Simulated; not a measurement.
# CH₆BNO: single points with varied inputs, part 2 of 2

Gaussian basis; the settings change from run to run.

**6. PBE0/STO-3G**

Set apart from the defaults: charge +1, multiplicity 2, D3(BJ) with three-body dispersion.

in.yaml

```yaml
crystal:
  periodic: [false, false, false]
  atoms:
    - {symbol: N, position_ang: [-1.414013, -0.250023, -0.623787]}
    - {symbol: C, position_ang: [-0.269685, -0.840125, 0.108160]}
    - {symbol: B, position_ang: [0.692954, 0.337564, 0.484256]}
    - {symbol: O, position_ang: [1.835406, 0.517590, -0.226142]}
    - {symbol: H, position_ang: [-1.090510, 0.234282, -1.453230]}
    - {symbol: H, position_ang: [-1.888645, 0.436993, -0.048894]}
    - {symbol: H, position_ang: [0.199117, -1.587188, -0.538103]}
    - {symbol: H, position_ang: [-0.665973, -1.375033, 0.975499]}
    - {symbol: H, position_ang: [0.378319, 1.154072, 1.316722]}
    - {symbol: H, position_ang: [2.306231, 1.320669, 0.008319]}
basis:
  gaussian: {orbitals: STO-3G}
total_charge: 1
magnetization: {spin_polarized: true, initial_magnetization: 1}
hamiltonian: {xc: {name: PBE0}, dispersion: d3bjatm}
```

Started as:

```console
$ dft run in.yaml --threads 2 --pin off --events-out ev --progress --plain --max-ram 4352MiB
```

The program printed:

```text
Functional definition: PBE0
  name "PBE0"
  cite "Adamo & Barone, J. Chem. Phys. 110, 6158 (1999) doi:10.1063/1.478522"
  cite "Perdew, Burke & Ernzerhof, Phys. Rev. Lett. 77, 3865 (1996) doi:10.1103/PhysRevLett.77.3865"
  parent pbe
  parameter a = 0.25
  parameter kappa = 0.804
  parameter beta = 0.06672455060314922
  exchange = (1 - a)*pbe_x(kappa = kappa, mu = beta*pi^2/3) + a*exact_x
  correlation = pbe_c(beta = beta)
358 factors; integrals over basis functions are off by at most 7.3e-5 eV
mean field evaluation 1: about -5264.5101 eV, gradient 1.8e1 eV
mean field evaluation 2: about -5252.2201 eV, gradient 5.2e1 eV
mean field evaluation 4: about -5266.5881 eV, gradient 1.5e0 eV
mean field evaluation 8: about -5266.5765 eV, gradient 1.0e-1 eV
mean field evaluation 16: about -5266.5766 eV, gradient 3.9e-5 eV
mean field -5266.57659961 eV, -193.5431202217 hartree, gradient 3.9e-5 eV, S^2 0.753120; 0 other end points of the search recorded, 0 dependent functions left out
reference -5266.57661777 eV, -193.5431208892 hartree; 16, 15 occupied and 10, 11 virtual orbitals, 358 factors
Total energy: -5266.70402337 eV, -193.5478029588 hartree
```

Run time: 0.7 s. Hardware: 2 threads of Arm Neoverse V2, shared host.

⟨S²⟩ 0.753.

**7. r2SCAN50/6-31G**

This run has unrestricted orbitals, D4 dispersion, the search for lower states set to full.

in.yaml, as its differences from that of step 6:

```diff
@@ -14,5 +14,5 @@
 basis:
-  gaussian: {orbitals: STO-3G}
-total_charge: 1
-magnetization: {spin_polarized: true, initial_magnetization: 1}
-hamiltonian: {xc: {name: PBE0}, dispersion: d3bjatm}
+  gaussian: {orbitals: 6-31G}
+magnetization: {spin_polarized: true, initial_magnetization: 0}
+hamiltonian: {xc: {name: r2SCAN50}, dispersion: d4}
+scf: {lower_state_search: full}
```

Same command.

The program printed, shortened:

```text
Functional definition: r2SCAN50
  name "r2SCAN50"
  cite "Bursch, Neugebauer, Ehlert & Grimme, J. Chem. Phys. 156, 134105 (2022) doi:10.1063/5.0086040"
  cite "Furness, Kaplan, Ning, Perdew & Sun, J. Phys. Chem. Lett. 11, 8208 (2020) doi:10.1021/acs.jpclett.0c02405"
  cite "Furness, Kaplan, Ning, Perdew & Sun, J. Phys. Chem. Lett. 11, 9248 (2020) doi:10.1021/acs.jpclett.0c03077"
  parent r2scan
[...]
652 factors; integrals over basis functions are off by at most 2.3e-4 eV
[...]
mean field -5342.71358761 eV, -196.3411029234 hartree, gradient 2.0e-5 eV, S^2 0.000000; 0 other end points of the search recorded, 0 dependent functions left out
reference -5342.71359138 eV, -196.3411030620 hartree; 16, 16 occupied and 32, 32 virtual orbitals, 652 factors
Total energy: -5342.75627234 eV, -196.3426715582 hartree
```

It took 1.9 s on 2 threads of Arm Neoverse V2, shared host.

⟨S²⟩ 0.000.

**8. wB97M-V/cc-pVTZ**

This run has a grid of angular degree 11.

in.yaml, as its differences from that of step 7:

```diff
@@ -14,5 +14,4 @@
 basis:
-  gaussian: {orbitals: 6-31G}
-magnetization: {spin_polarized: true, initial_magnetization: 0}
-hamiltonian: {xc: {name: r2SCAN50}, dispersion: d4}
-scf: {lower_state_search: full}
+  gaussian: {orbitals: cc-pVTZ, final_grid: {core_spheres: 5, valence_spheres: 4, degree: 11}}
+hamiltonian: {xc: {name: wB97M-V}}
+output: {forces: true}
```

The command is unchanged.

The program printed, shortened:

```text
Functional definition: wB97M-V
  name "wB97M-V"
  cite "Mardirossian & Head-Gordon, J. Chem. Phys. 144, 214110 (2016) doi:10.1063/1.4952647"
  cite "Becke, J. Chem. Phys. 107, 8554 (1997) doi:10.1063/1.475007"
  cite "Vydrov & Van Voorhis, J. Chem. Phys. 133, 244103 (2010) doi:10.1063/1.3521275"
  # Of w^i u^j: cxij and so on, Table III.
[...]
  gx(w, u) = 1 - cx + cx01*u + cx10*w
  gss(w, u) = css00 + css04*u^4 + css10*w + css20*w^2 + css43*w^4*u^3
  gos(w, u) = cos00 + cos10*w + (cos20 + cos21*u)*w^2 + (cos60 + cos61*u)*w^6
[...]
      + integral(e_c_pw_mod_opposite_spin*gos(b97_w_opposite, b97_u_opposite)) + vv10(b, c)
1078 factors; their error is unknown
258 factors; integrals over basis functions are off by at most 1.2e-5 eV
[...]
Atom 0 at    -1.414013    -0.250023    -0.623787 Å, force    -0.189623     0.067208    -0.133340 eV/Å
Atom 1 at    -0.269685    -0.840125     0.108160 Å, force     0.166109    -0.193172     0.093595 eV/Å
Atom 2 at     0.692954     0.337564     0.484256 Å, force    -0.090373     0.166932     0.165599 eV/Å
Atom 3 at     1.835406     0.517590    -0.226142 Å, force     0.022688    -0.046362    -0.057240 eV/Å
Atom 4 at    -1.090510     0.234282    -1.453230 Å, force    -0.026595     0.026781     0.051177 eV/Å
Atom 5 at    -1.888645     0.436993    -0.048894 Å, force     0.062896    -0.046049    -0.030591 eV/Å
Atom 6 at     0.199117    -1.587188    -0.538103 Å, force    -0.055450     0.039906     0.062989 eV/Å
Atom 7 at    -0.665973    -1.375033     0.975499 Å, force     0.037405     0.062650    -0.073103 eV/Å
Atom 8 at     0.378319     1.154072     1.316722 Å, force     0.041846    -0.105968    -0.098976 eV/Å
Atom 9 at     2.306231     1.320669     0.008319 Å, force     0.031098     0.028073     0.019888 eV/Å
Dipole moment:     0.212184     0.381385     0.116846 e Å
```

It took 5.5 s on 2 threads of Arm Neoverse V2, shared host; peak memory 0.47 GiB.

Largest force 0.271 eV/Å, dipole 2.17 D.

**9. r2SCAN50/aug-cc-pVDZ**

Set apart from the defaults: atoms shaken by 0.03 Å, density fitting with def2-universal-jkfit.

in.yaml

```yaml
crystal:
  periodic: [false, false, false]
  atoms:
    - {symbol: N, position_ang: [-1.407571, -0.269070, -0.595531]}
    - {symbol: C, position_ang: [-0.311623, -0.851998, 0.064235]}
    - {symbol: B, position_ang: [0.707843, 0.351357, 0.448313]}
    - {symbol: O, position_ang: [1.869321, 0.528809, -0.208166]}
    - {symbol: H, position_ang: [-1.088226, 0.258891, -1.419679]}
    - {symbol: H, position_ang: [-1.873334, 0.422119, -0.047985]}
    - {symbol: H, position_ang: [0.199387, -1.594245, -0.544279]}
    - {symbol: H, position_ang: [-0.668282, -1.343449, 0.944395]}
    - {symbol: H, position_ang: [0.352522, 1.129482, 1.345593]}
    - {symbol: H, position_ang: [2.273740, 1.350004, 0.003128]}
basis:
  gaussian: {orbitals: aug-cc-pVDZ, fitting: {mean_field: def2-universal-jkfit}}
hamiltonian: {xc: {name: r2SCAN50}}
output: {forces: true}
```

The command is unchanged.

The program printed, shortened:

```text
Functional definition: r2SCAN50
  name "r2SCAN50"
  cite "Bursch, Neugebauer, Ehlert & Grimme, J. Chem. Phys. 156, 134105 (2022) doi:10.1063/5.0086040"
  cite "Furness, Kaplan, Ning, Perdew & Sun, J. Phys. Chem. Lett. 11, 8208 (2020) doi:10.1021/acs.jpclett.0c02405"
  cite "Furness, Kaplan, Ning, Perdew & Sun, J. Phys. Chem. Lett. 11, 9248 (2020) doi:10.1021/acs.jpclett.0c03077"
  parent r2scan
[...]
412 factors; integrals over basis functions are off by at most 2.8e-1 eV
[...]
mean field -5345.51793004 eV, -196.4441606066 hartree, gradient 2.8e-5 eV, S^2 0.000000; 0 other end points of the search recorded, 0 dependent functions left out
[...]
reference -5345.51794293 eV, -196.4441610804 hartree; 16, 16 occupied and 130, 130 virtual orbitals, 412 factors
Total energy: -5345.51794293 eV, -196.4441610804 hartree
Atom 0 at    -1.407571    -0.269070    -0.595531 Å, force    -1.099696     1.171043    -2.596084 eV/Å
Atom 1 at    -0.311623    -0.851998     0.064235 Å, force     2.877305     0.805944     1.102558 eV/Å
Atom 2 at     0.707843     0.351357     0.448313 Å, force    -1.062767    -0.854712     0.802375 eV/Å
Atom 3 at     1.869321     0.528809    -0.208166 Å, force    -0.397605    -0.331410    -0.326654 eV/Å
Atom 4 at    -1.088226     0.258891    -1.419679 Å, force    -0.372788    -0.622879     0.561770 eV/Å
Atom 5 at    -1.873334     0.422119    -0.047985 Å, force    -0.238102     0.167775     0.542717 eV/Å
Atom 6 at     0.199387    -1.594245    -0.544279 Å, force    -0.241493    -0.131263    -0.246674 eV/Å
Atom 7 at    -0.668282    -1.343449     0.944395 Å, force    -0.172080    -0.481750     0.650170 eV/Å
Atom 8 at     0.352522     1.129482     1.345593 Å, force     0.272608    -0.212812    -0.667351 eV/Å
Atom 9 at     2.273740     1.350004     0.003128 Å, force     0.434618     0.490064     0.177174 eV/Å
Dipole moment:     0.201260     0.421171     0.119570 e Å
```

Run time: 3.4 s. Hardware: 2 threads of Arm Neoverse V2, shared host.

Largest force 3.185 eV/Å, dipole 2.31 D.

**10. CAM-B3LYP/def2-TZVPD**

Options: unrestricted orbitals, finite nuclei, D3(BJ) with three-body dispersion.

in.yaml

```yaml
crystal:
  periodic: [false, false, false]
  atoms:
    - {symbol: N, position_ang: [-1.414013, -0.250023, -0.623787]}
    - {symbol: C, position_ang: [-0.269685, -0.840125, 0.108160]}
    - {symbol: B, position_ang: [0.692954, 0.337564, 0.484256]}
    - {symbol: O, position_ang: [1.835406, 0.517590, -0.226142]}
    - {symbol: H, position_ang: [-1.090510, 0.234282, -1.453230]}
    - {symbol: H, position_ang: [-1.888645, 0.436993, -0.048894]}
    - {symbol: H, position_ang: [0.199117, -1.587188, -0.538103]}
    - {symbol: H, position_ang: [-0.665973, -1.375033, 0.975499]}
    - {symbol: H, position_ang: [0.378319, 1.154072, 1.316722]}
    - {symbol: H, position_ang: [2.306231, 1.320669, 0.008319]}
basis:
  gaussian: {orbitals: def2-TZVPD, nuclear_model: gaussian}
magnetization: {spin_polarized: true, initial_magnetization: 0}
hamiltonian: {xc: {name: CAM-B3LYP}, dispersion: d3bjatm}
```

Same command.

The program printed, shortened:

```text
Functional definition: CAM-B3LYP
  name "CAM-B3LYP"
  cite "Yanai, Tew & Handy, Chem. Phys. Lett. 393, 51 (2004) doi:10.1016/j.cplett.2004.06.011"
  cite "Iikura, Tsuneda, Yanai & Hirao, J. Chem. Phys. 115, 3540 (2001) doi:10.1063/1.1383587"
  cite "Becke, Phys. Rev. A 38, 3098 (1988) doi:10.1103/PhysRevA.38.3098"
  cite "Lee, Yang & Parr, Phys. Rev. B 37, 785 (1988) doi:10.1103/PhysRevB.37.785"
  cite "Vosko, Wilk & Nusair, Can. J. Phys. 58, 1200 (1980) doi:10.1139/p80-159"
[...]
  # Exact exchange under (alpha + beta erf(omega r))/r, Becke's under what is left of 1/r.
[...]
1008 factors; their error is unknown
468 factors; integrals over basis functions are off by at most 1.2e-5 eV
[...]
mean field -5348.97621719 eV, -196.5712503152 hartree, gradient 7.0e-6 eV, S^2 0.000000; 0 other end points of the search recorded, 0 dependent functions left out
reference -5348.97635633 eV, -196.5712554288 hartree; 16, 16 occupied and 189, 189 virtual orbitals, 1008 factors
Total energy: -5349.08489594 eV, -196.5752441858 hartree
```

Run time: 6 s. Hardware: 2 threads of Arm Neoverse V2, shared host; peak memory 0.61 GiB.

⟨S²⟩ 0.000.

**11. All runs side by side**

| level | charge | multiplicity | geometry | functions | energy (eV) | time |
| --- | --- | --- | --- | --- | --- | --- |
| B97/cc-pVTZ | -1 | 2 | relaxed | 204 | -5347.481 | 15 s |
| wPBEh/aug-cc-pVDZ | 0 | 1 | relaxed | 146 | -5344.118 | 10 s |
| SVWN5/def2-mTZVP | 1 | 2 | shaken | 99 | -5292.023 | 2.1 s |
| r2SCAN0/cc-pVDZ | -1 | 2 | shaken, point charge | 86 | -5345.062 | 24 s |
| PBE0/STO-3G | 1 | 2 | relaxed | 26 | -5266.704 | 0.7 s |
| r2SCAN50/6-31G | 0 | 1 | relaxed | 48 | -5342.756 | 1.9 s |
| wB97M-V/cc-pVTZ | 0 | 1 | relaxed | 204 | -5348.865 | 5.5 s |
| r2SCAN50/aug-cc-pVDZ | 0 | 1 | shaken | 146 | -5345.518 | 3.4 s |
| CAM-B3LYP/def2-TZVPD | 0 | 1 | relaxed | 205 | -5349.085 | 6 s |

**12. What came out**

What follows sums up all 2 parts.

| quantity | value |
| --- | --- |
| runs | 9 |
| quickest | PBE0/STO-3G, 0.7 s |
| slowest | r2SCAN0/cc-pVDZ, 24 s |
| spread of total energies, same state and geometry | 6.3 eV |
| dipole, same state and geometry | 2.13 to 2.17 D |

r2SCAN0/cc-pVDZ took 34 times as long as PBE0/STO-3G. The jobs differ in tasks and options as well as level. The totals spread over 6 eV; they can't be compared across methods or bases. At the PBE0-D4/def2-TZVP geometry and in the same state, runs without warnings or point charges leave forces up to 0.31 eV/Å (wPBEh/aug-cc-pVDZ), against 3.2 eV/Å where the atoms were moved.
